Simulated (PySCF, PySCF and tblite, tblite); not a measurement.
# C₆H₁₅N: conformers and averaged spectra

Aim: find the conformers of C₆H₁₅N (`CN(C)C(C)(C)C`), weigh them, and average their properties.

Computed with tblite 0.8.0 (tight binding) and PySCF 2.14.0 (DFT, with response routines of our own); each step states its level. Atoms count from 0 throughout.

## 1. The starting structure

22 atoms, charge 0, multiplicity 1; geometry from: MMFF94s geometry.

Bonds of the start (Å): C0–H7 1.10, C0–H8 1.10, C0–H9 1.08, C0–N1 1.47, C2–H10 1.09, C2–H11 1.09, C2–H12 1.09, C3–C4 1.56, C3–C5 1.55, C3–C6 1.54, C4–H13 1.09, C4–H14 1.10, C4–H15 1.09, C5–H16 1.09, C5–H17 1.09, C5–H18 1.10, C6–H19 1.10, C6–H20 1.09, C6–H21 1.10, N1–C2 1.48, N1–C3 1.49.

## 2. GFN2-xTB relaxation, conformer 1

What the job is given:

```
{"job": {"xc": "GFN2-xTB", "basis": "xTB", "kind": "relax"}, "charge": 0, "multiplicity": 1}
C      1.490100     1.344600    -0.264500
N      0.760900     0.128700    -0.647800
C      1.681000    -1.023200    -0.493800
C     -0.561800    -0.039800     0.010800
C     -0.481900    -0.194000     1.561000
C     -1.283000    -1.297300    -0.550600
C     -1.474700     1.161900    -0.309400
H      0.913700     2.252000    -0.497100
H      1.755700     1.365900     0.798500
H      2.404500     1.437200    -0.838100
H      1.954600    -1.205700     0.541800
H      2.588800    -0.851600    -1.066400
H      1.238600    -1.934000    -0.904000
H     -1.477800    -0.316000     1.981300
H     -0.040500     0.698800     2.028100
H      0.101400    -1.067000     1.864900
H     -1.302800    -1.273100    -1.640500
H     -2.317500    -1.354500    -0.198200
H     -0.798500    -2.226000    -0.227000
H     -1.138900     2.078000     0.198000
H     -1.518200     1.354400    -1.380500
H     -2.504300     0.980000     0.032700
```

Run with:

```
$ OMP_NUM_THREADS=1 python ens_run.py task.json out
```

One launch serves the whole session.

Log:

```text
step      E/eV     max force
  0    -637.12983    0.883
  1    -637.16147    0.290
  2    -637.17684    0.291
  3    -637.20018    0.379
  4    -637.21461    0.311
  5    -637.22367    0.141
  6    -637.22735    0.104
  7    -637.22876    0.056
  8    -637.22935    0.048
  9    -637.22995    0.067
 10    -637.23068    0.076
 11    -637.23157    0.091
 12    -637.23251    0.081
 13    -637.23342    0.091
 14    -637.23430    0.071
 15    -637.23509    0.067
 16    -637.23567    0.048
 17    -637.23601    0.032
 18    -637.23601    0.032
 19    -637.23613    0.031
 20    -637.23650    0.033
 21    -637.23663    0.036
 22    -637.23701    0.040
 23    -637.23722    0.031
 24    -637.23747    0.033
 25    -637.23771    0.039
 26    -637.23800    0.039
 27    -637.23828    0.034
 28    -637.23856    0.037
 29    -637.23880    0.040
 30    -637.23903    0.038
 31    -637.23922    0.039
 32    -637.23940    0.033
 33    -637.23957    0.032
 34    -637.23974    0.033
 35    -637.23993    0.041
 36    -637.24016    0.044
 37    -637.24043    0.037
 38    -637.24067    0.028
 39    -637.24081    0.020
 40    -637.24088    0.018
 41    -637.24092    0.016
 42    -637.24096    0.012
 43    -637.24099    0.021
 44    -637.24102    0.027
 45    -637.24106    0.026
 46    -637.24109    0.016
 47    -637.24111    0.012
 48    -637.24113    0.010
 49    -637.24114    0.012
 50    -637.24116    0.011
 51    -637.24118    0.008
 52    -637.24119    0.009
 53    -637.24120    0.008
 54    -637.24122    0.008
 55    -637.24123    0.008
 56    -637.24124    0.010
 57    -637.24127    0.011
 58    -637.24129    0.014
 59    -637.24132    0.014
 60    -637.24135    0.011
 61    -637.24136    0.008
 62    -637.24137    0.006
 63    -637.24138    0.006
 64    -637.24139    0.006
 65    -637.24139    0.006
 66    -637.24140    0.005
 67    -637.24140    0.008
 68    -637.24141    0.008
 69    -637.24142    0.005
 70    -637.24142    0.003
```

Gain 0.112 eV; displacement 0.08 Å root mean square.

## 3. Shieldings, conformer 1: PBE0/pcSseg-1 in chloroform

What the job is given:

```
{"job": {"xc": "PBE0", "basis": "pcSseg-1", "solvent": "chloroform", "kind": "nmr", "pop": true}, "charge": 0, "multiplicity": 1}
C      1.455142     1.333486    -0.265370
N      0.741749     0.119557    -0.606881
C      1.641240    -1.010978    -0.497035
C     -0.566830    -0.048330     0.043212
C     -0.489258    -0.192383     1.573407
C     -1.252210    -1.292484    -0.541895
C     -1.447439     1.162581    -0.300728
H      0.833281     2.205673    -0.440951
H      1.813511     1.353486     0.775535
H      2.325537     1.408649    -0.918165
H      2.013933    -1.177121     0.525658
H      2.502750    -0.820446    -1.138085
H      1.160607    -1.918313    -0.849206
H     -1.489935    -0.312480     1.980578
H     -0.041414     0.690103     2.024586
H      0.098814    -1.063779     1.852151
H     -1.161203    -1.288288    -1.624839
H     -2.307738    -1.288545    -0.281781
H     -0.821706    -2.210649    -0.151854
H     -1.160282     2.044015     0.265919
H     -1.373735     1.382341    -1.362453
H     -2.485226     0.943289    -0.062652
```

Log:

```text
coarse grid: 16880 points
cycle   1  E = -291.9110525033  dE =  5.261e-01  |g| = 4.626e-01  |ddm| = 3.838e+00
cycle   2  E = -291.9073161916  dE =  3.736e-03  |g| = 4.881e-01  |ddm| = 9.094e-01
cycle   3  E = -291.9684897408  dE = -6.117e-02  |g| = 4.383e-02  |ddm| = 4.835e-01
cycle   4  E = -291.9687473400  dE = -2.576e-04  |g| = 2.615e-02  |ddm| = 6.136e-02
cycle   5  E = -291.9688886118  dE = -1.413e-04  |g| = 4.529e-03  |ddm| = 2.730e-02
cycle   6  E = -291.9688925500  dE = -3.938e-06  |g| = 1.109e-03  |ddm| = 5.003e-03
final grid: 158824 points
cycle   7  E = -292.0123986996  dE = -7.460e-05  |g| = 1.077e-02  |ddm| = 4.339e-02
cycle   8  E = -292.0123901084  dE =  8.591e-06  |g| = 1.223e-02  |ddm| = 2.198e-02
cycle   9  E = -292.0124289248  dE = -3.882e-05  |g| = 8.595e-04  |ddm| = 1.215e-02
cycle  10  E = -292.0124290688  dE = -1.440e-07  |g| = 3.273e-04  |ddm| = 1.092e-03
cycle  11  E = -292.0124290913  dE = -2.249e-08  |g| = 5.947e-05  |ddm| = 2.771e-04
cycle  12  E = -292.0124290918  dE = -5.176e-10  |g| = 3.031e-05  |ddm| = 7.610e-05
converged SCF energy = -292.0124290918

GIAO shielding tensors (ppm)
atom      isotropic    diamagn.    paramagn.     s11        s22        s33       span
  0 C      147.059     247.621    -100.562    125.470    129.528    186.181     60.711
  1 N      214.998     324.205    -109.207    176.698    217.019    251.278     74.580
  2 C      147.056     247.628    -100.572    125.472    129.526    186.171     60.699
  3 C      132.575     242.731    -110.156    115.623    123.131    158.971     43.348
  4 C      171.382     249.726     -78.345    151.308    172.322    190.515     39.207
  5 C      153.676     248.835     -95.159    134.016    141.655    185.358     51.342
  6 C      153.682     248.826     -95.144    134.000    141.644    185.403     51.403
  7 H       28.964      31.936      -2.971     23.382     28.522     34.989     11.606
  8 H       29.637      31.335      -1.698     25.064     28.137     35.709     10.646
  9 H       29.493      30.675      -1.181     25.043     26.819     36.617     11.574
 10 H       29.635      31.334      -1.700     25.061     28.136     35.707     10.646
 11 H       29.492      30.675      -1.183     25.043     26.819     36.615     11.572
 12 H       28.962      31.934      -2.972     23.379     28.520     34.986     11.607
 13 H       31.099      31.862      -0.763     27.359     28.821     37.117      9.758
 14 H       30.625      32.254      -1.629     25.862     29.425     36.589     10.727
 15 H       30.624      32.254      -1.630     25.860     29.425     36.587     10.727
 16 H       30.580      31.849      -1.268     27.331     27.963     36.447      9.116
 17 H       30.685      31.814      -1.129     26.735     28.605     36.714      9.979
 18 H       30.211      32.289      -2.078     26.135     28.922     35.575      9.440
 19 H       30.211      32.288      -2.077     26.135     28.922     35.577      9.442
 20 H       30.582      31.847      -1.265     27.334     27.962     36.450      9.116
 21 H       30.685      31.812      -1.127     26.735     28.605     36.716      9.980
```

Run time: 41 s. Hardware: 1 thread of Arm Neoverse V1, shared host; peak memory 1 GiB.

This run: HOMO -5.89 eV, LUMO 1.51 eV; dipole 0.75 D.

## 4. Couplings, conformer 1: B3LYP/6-31G*+pcJ-1

Changed since step 3:

```diff
@@ -1,2 +1,2 @@
-{"job": {"xc": "PBE0", "basis": "pcSseg-1", "solvent": "chloroform", "kind": "nmr", "pop": true}, "charge": 0, "multiplicity": 1}
+{"job": {"xc": "B3LYP", "basis": {"default": "6-31G*", "H": "pcJ-1"}, "nuclei": ["H", "F", "P", "Si", "B"], "kind": "j"}, "charge": 0, "multiplicity": 1}
 C      1.455142     1.333486    -0.265370
```

Log:

```text
coarse grid: 16880 points
cycle   1  E = -292.4019944673  dE =  4.744e-01  |g| = 5.459e-01  |ddm| = 3.606e+00
cycle   2  E = -292.3696683606  dE =  3.233e-02  |g| = 6.488e-01  |ddm| = 1.268e+00
cycle   3  E = -292.4831750349  dE = -1.135e-01  |g| = 7.068e-02  |ddm| = 7.618e-01
cycle   4  E = -292.4840409581  dE = -8.659e-04  |g| = 3.354e-02  |ddm| = 9.923e-02
cycle   5  E = -292.4842821177  dE = -2.412e-04  |g| = 5.333e-03  |ddm| = 3.444e-02
cycle   6  E = -292.4842874728  dE = -5.355e-06  |g| = 2.007e-03  |ddm| = 6.804e-03
final grid: 158824 points
cycle   7  E = -292.4313902509  dE = -7.567e-05  |g| = 9.851e-03  |ddm| = 3.694e-02
cycle   8  E = -292.4313762001  dE =  1.405e-05  |g| = 1.224e-02  |ddm| = 2.093e-02
cycle   9  E = -292.4314156898  dE = -3.949e-05  |g| = 7.676e-04  |ddm| = 1.261e-02
cycle  10  E = -292.4314158087  dE = -1.189e-07  |g| = 3.104e-04  |ddm| = 1.023e-03
cycle  11  E = -292.4314158307  dE = -2.196e-08  |g| = 4.669e-05  |ddm| = 2.650e-04
cycle  12  E = -292.4314158310  dE = -3.525e-10  |g| = 2.371e-05  |ddm| = 6.134e-05
converged SCF energy = -292.4314158310

Indirect spin-spin couplings (Hz)
  i      j    bonds     total        FC       PSO       DSO        SD
  7 H    8 H    2    -10.145    -9.712     1.693    -2.126         -
  7 H    9 H    2    -15.274   -14.822     1.741    -2.193         -
  7 H   10 H    4     -1.119    -0.547     1.163    -1.736         -
  7 H   11 H    4      0.591     1.106     1.053    -1.569         -
  7 H   12 H    4      2.692     3.285     1.393    -1.987         -
  7 H   13 H    5     -0.327    -0.038     0.668    -0.957         -
  7 H   14 H    5      0.189     0.002    -0.524     0.711         -
  7 H   15 H    5     -0.346     0.027     0.832    -1.205         -
  7 H   16 H    5     -0.156     0.055     0.466    -0.677         -
  7 H   17 H    5     -0.174     0.131     0.760    -1.065         -
  7 H   18 H    5     -0.405     0.005     0.973    -1.383         -
  7 H   19 H    5      0.502    -0.399    -2.185     3.086         -
  7 H   20 H    5      0.420    -0.058    -1.140     1.617         -
  7 H   21 H    5     -0.288    -0.010     0.702    -0.979         -
  8 H    9 H    2    -11.879   -11.481     1.732    -2.131         -
  8 H   10 H    4      0.843     0.470    -0.982     1.355         -
  8 H   11 H    4      0.368     0.540     0.356    -0.528         -
  8 H   12 H    4     -1.119    -0.547     1.164    -1.736         -
  8 H   13 H    5     -0.470    -0.215     0.633    -0.888         -
  8 H   14 H    5      0.423    -0.335    -1.915     2.673         -
  8 H   16 H    5     -0.379     0.014     0.951    -1.344         -
  8 H   17 H    5     -0.450    -0.083     0.892    -1.259         -
  8 H   18 H    5     -0.257     0.022     0.618    -0.897         -
  8 H   20 H    5     -0.257     0.088     0.807    -1.152         -
  8 H   21 H    5     -0.494    -0.120     0.869    -1.243         -
  9 H   10 H    4      0.367     0.539     0.358    -0.530         -
  9 H   11 H    4      0.291    -0.314    -1.432     2.037         -
  9 H   12 H    4      0.590     1.105     1.053    -1.568         -
  9 H   13 H    5     -0.637    -0.164     1.119    -1.592         -
  9 H   14 H    5     -0.380    -0.082     0.664    -0.962         -
  9 H   15 H    5     -0.288     0.060     0.767    -1.115         -
  9 H   16 H    5     -0.164     0.064     0.536    -0.764         -
  9 H   17 H    5      0.219     0.631     1.008    -1.420         -
  9 H   18 H    5     -0.305     0.041     0.845    -1.190         -
  9 H   20 H    5     -0.193    -0.020     0.339    -0.513         -
  9 H   21 H    5     -0.462     0.010     1.096    -1.568         -
 10 H   11 H    2    -11.879   -11.480     1.732    -2.131         -
 10 H   12 H    2    -10.125    -9.691     1.693    -2.127         -
 10 H   13 H    5     -0.473    -0.218     0.632    -0.887         -
 10 H   15 H    5      0.421    -0.337    -1.917     2.675         -
 10 H   16 H    5     -0.257     0.088     0.806    -1.151         -
 10 H   17 H    5     -0.494    -0.120     0.869    -1.243         -
 10 H   19 H    5     -0.258     0.022     0.619    -0.899         -
 10 H   20 H    5     -0.379     0.014     0.951    -1.344         -
 10 H   21 H    5     -0.450    -0.083     0.892    -1.259         -
 11 H   12 H    2    -15.274   -14.822     1.741    -2.193         -
 11 H   13 H    5     -0.636    -0.163     1.119    -1.592         -
 11 H   14 H    5     -0.289     0.059     0.767    -1.115         -
 11 H   15 H    5     -0.381    -0.083     0.664    -0.962         -
 11 H   16 H    5     -0.194    -0.020     0.339    -0.513         -
 11 H   17 H    5     -0.460     0.012     1.096    -1.568         -
 11 H   19 H    5     -0.305     0.041     0.844    -1.190         -
 11 H   20 H    5     -0.164     0.064     0.536    -0.764         -
 11 H   21 H    5      0.218     0.630     1.008    -1.420         -
 12 H   13 H    5     -0.328    -0.039     0.668    -0.957         -
 12 H   14 H    5     -0.347     0.026     0.833    -1.207         -
 12 H   15 H    5      0.186     0.001    -0.521     0.706         -
 12 H   16 H    5      0.417    -0.062    -1.144     1.622         -
 12 H   17 H    5     -0.287    -0.009     0.702    -0.980         -
 12 H   18 H    5      0.507    -0.393    -2.183     3.083         -
 12 H   19 H    5     -0.405     0.005     0.973    -1.383         -
 12 H   20 H    5     -0.156     0.055     0.464    -0.675         -
 12 H   21 H    5     -0.174     0.131     0.760    -1.065         -
 13 H   14 H    2    -14.131   -13.771     1.867    -2.227         -
 13 H   15 H    2    -14.140   -13.780     1.866    -2.226         -
 13 H   16 H    4      0.154     0.633     1.109    -1.588         -
 13 H   17 H    4      0.581     0.204    -0.931     1.308         -
 13 H   18 H    4     -0.173    -0.155     0.002    -0.020         -
 13 H   19 H    4     -0.174    -0.156     0.003    -0.022         -
 13 H   20 H    4      0.152     0.632     1.109    -1.588         -
 13 H   21 H    4      0.582     0.206    -0.930     1.307         -
 14 H   15 H    2    -12.638   -12.284     1.810    -2.163         -
 14 H   16 H    4      3.579     4.121     1.328    -1.869         -
 14 H   17 H    4     -0.576    -0.128     1.024    -1.472         -
 14 H   19 H    4      0.336    -0.156    -1.232     1.724         -
 14 H   20 H    4     -0.462    -0.039     0.971    -1.394         -
 14 H   21 H    4     -0.397    -0.183     0.476    -0.691         -
 15 H   16 H    4     -0.463    -0.040     0.971    -1.394         -
 15 H   17 H    4     -0.398    -0.184     0.477    -0.692         -
 15 H   18 H    4      0.336    -0.156    -1.232     1.724         -
 15 H   20 H    4      3.581     4.123     1.328    -1.869         -
 15 H   21 H    4     -0.575    -0.127     1.024    -1.473         -
 16 H   17 H    2    -14.209   -13.796     1.875    -2.288         -
 16 H   18 H    2    -12.765   -12.372     1.858    -2.251         -
 16 H   19 H    4     -0.703    -0.203     1.125    -1.625         -
 16 H   20 H    4      0.309    -0.017    -0.813     1.138         -
 16 H   21 H    4     -0.385    -0.257     0.262    -0.390         -
 17 H   18 H    2    -14.338   -13.998     1.835    -2.175         -
 17 H   19 H    4      0.447     0.855     0.925    -1.333         -
 17 H   20 H    4     -0.385    -0.257     0.263    -0.390         -
 17 H   21 H    4      0.686     0.013    -1.569     2.241         -
 18 H   19 H    4      3.658     4.205     1.285    -1.832         -
 18 H   20 H    4     -0.704    -0.203     1.125    -1.626         -
 18 H   21 H    4      0.447     0.855     0.925    -1.333         -
 19 H   20 H    2    -12.777   -12.384     1.858    -2.251         -
 19 H   21 H    2    -14.344   -14.004     1.835    -2.175         -
 20 H   21 H    2    -14.222   -13.809     1.875    -2.287         -
```

Wall time 1.9 min (1 thread of Arm Neoverse V1, shared host); peak memory 1.1 GiB.

This run: HOMO -5.54 eV, LUMO 1.21 eV; dipole 0.43 D.

## 5. Boltzmann average: properties at PBE0/pcSseg-1 in chloroform

What the job is given:

```
{"job": {"study": "conf", "smiles": "CN(C)C(C)(C)C", "search": {"seed": 2981, "n_embed": 60, "ff_keep": 14, "window": 2.5, "nmax": 6, "temps": [100, 200, 298.15, 320, 800], "t_ref": 298.15, "order": 0.002, "w0": 50.0}, "level": {"nmr": {"xc": "PBE0", "basis": "pcSseg-1", "solvent": "chloroform"}, "j": {"xc": "B3LYP", "basis": {"default": "6-31G*", "H": "pcJ-1"}, "nuclei": ["H", "F", "P", "Si", "B"]}}, "kind": "conf"}, "charge": 0, "multiplicity": 1}
C      1.455142     1.333486    -0.265370
N      0.741749     0.119557    -0.606881
C      1.641240    -1.010978    -0.497035
C     -0.566830    -0.048330     0.043212
C     -0.489258    -0.192383     1.573407
C     -1.252210    -1.292484    -0.541895
C     -1.447439     1.162581    -0.300728
H      0.833281     2.205673    -0.440951
H      1.813511     1.353486     0.775535
H      2.325537     1.408649    -0.918165
H      2.013933    -1.177121     0.525658
H      2.502750    -0.820446    -1.138085
H      1.160607    -1.918313    -0.849206
H     -1.489935    -0.312480     1.980578
H     -0.041414     0.690103     2.024586
H      0.098814    -1.063779     1.852151
H     -1.161203    -1.288288    -1.624839
H     -2.307738    -1.288545    -0.281781
H     -0.821706    -2.210649    -0.151854
H     -1.160282     2.044015     0.265919
H     -1.373735     1.382341    -1.362453
H     -2.485226     0.943289    -0.062652
```

Log:

```text
conformer  sym    E(xTB)   E(DFT)   G(298.15 K)  weight  dipole/D
    1     Cs      0.000    0.000    0.000   1.0000    0.748

mean shielding (ppm) by class
class atoms           100 K      200 K   298.15 K      320 K      800 K
  0 C  0,2          147.058    147.058    147.058    147.058    147.058
  1 N  1            214.998    214.998    214.998    214.998    214.998
  2 C  3            132.575    132.575    132.575    132.575    132.575
  3 C  4,5,6         159.58     159.58     159.58     159.58     159.58
  4 H  7,8,9         29.364     29.364     29.364     29.364     29.364
  5 H  13,14,15      30.589     30.589     30.589     30.589     30.589
```

The search (ETKDG and KDG, MMFF94s, GFN2-xTB) embedded 60 structures, kept 1 distinct ones after the force field and 1 after xTB; 1 was carried on (window 2.5 kcal/mol at the search's own energies). Energies: PBE0/pcSseg-1 in chloroform with D3(BJ).

The conformers at 298 K:

| no. | group | mirror pair | ΔE xTB | ΔE DFT | ΔG | weight (%) | μ (D) | C0–N1–C3–C4 (°) | A, B, C (GHz) |
| --- | --- | --- | --- | --- | --- | --- | --- | --- | --- |
| 1 | Cs | no | 0.00 | 0.00 | 0.00 | 100.0 | 0.75 | -64 | 3.14, 2.30, 1.92 |

Energies in kcal/mol. ΔG holds xTB vibrations and rotation, symmetry numbers and mirror pairs.

Shifts against references run at the same level (¹³C TMS 187.6, ¹⁵N NH3 269.8, ¹H TMS 31.70 ppm of shielding), by class of atoms, at 298 K:

| atoms | environment | average | measured |
| --- | --- | --- | --- |
| C3 | fully substituted sp3 carbon bonded to N | 55.0 | 53.6 |
| C0, C2 | methyl carbon bonded to N | 40.5 | – |
| C4, C5, C6 | methyl carbon | 28.0 | 25.4 |
| H7, H8, H9 and 3 more | hydrogen on a methyl carbon bonded to N | 2.33 | – |
| H13, H14, H15 and 6 more | hydrogen on a methyl carbon | 1.11 | – |
| N1 | amine nitrogen | 54.9 | – |

Measured: solution, not stated per compound (mostly CDCl3 or CCl4); Pretsch, Buehlmann, Badertscher, Structure Determination of Organic Compounds, 4th ed. (2009).

Couplings (Hz, B3LYP/6-31G*+pcJ-1; one pair named for each class), from conformers that hold 100 % of the weight:

| pair | bonds | average |
| --- | --- | --- |
| H13–H14 | 2 | -13.7 |
| H7–H8 | 2 | -12.4 |

Effective distances for nuclear Overhauser effects, ⟨r⁻⁶⟩^(−1/6) over all pairs of two classes (Å): H7···H13 3.14.

(Continued in part 2 of 2.)
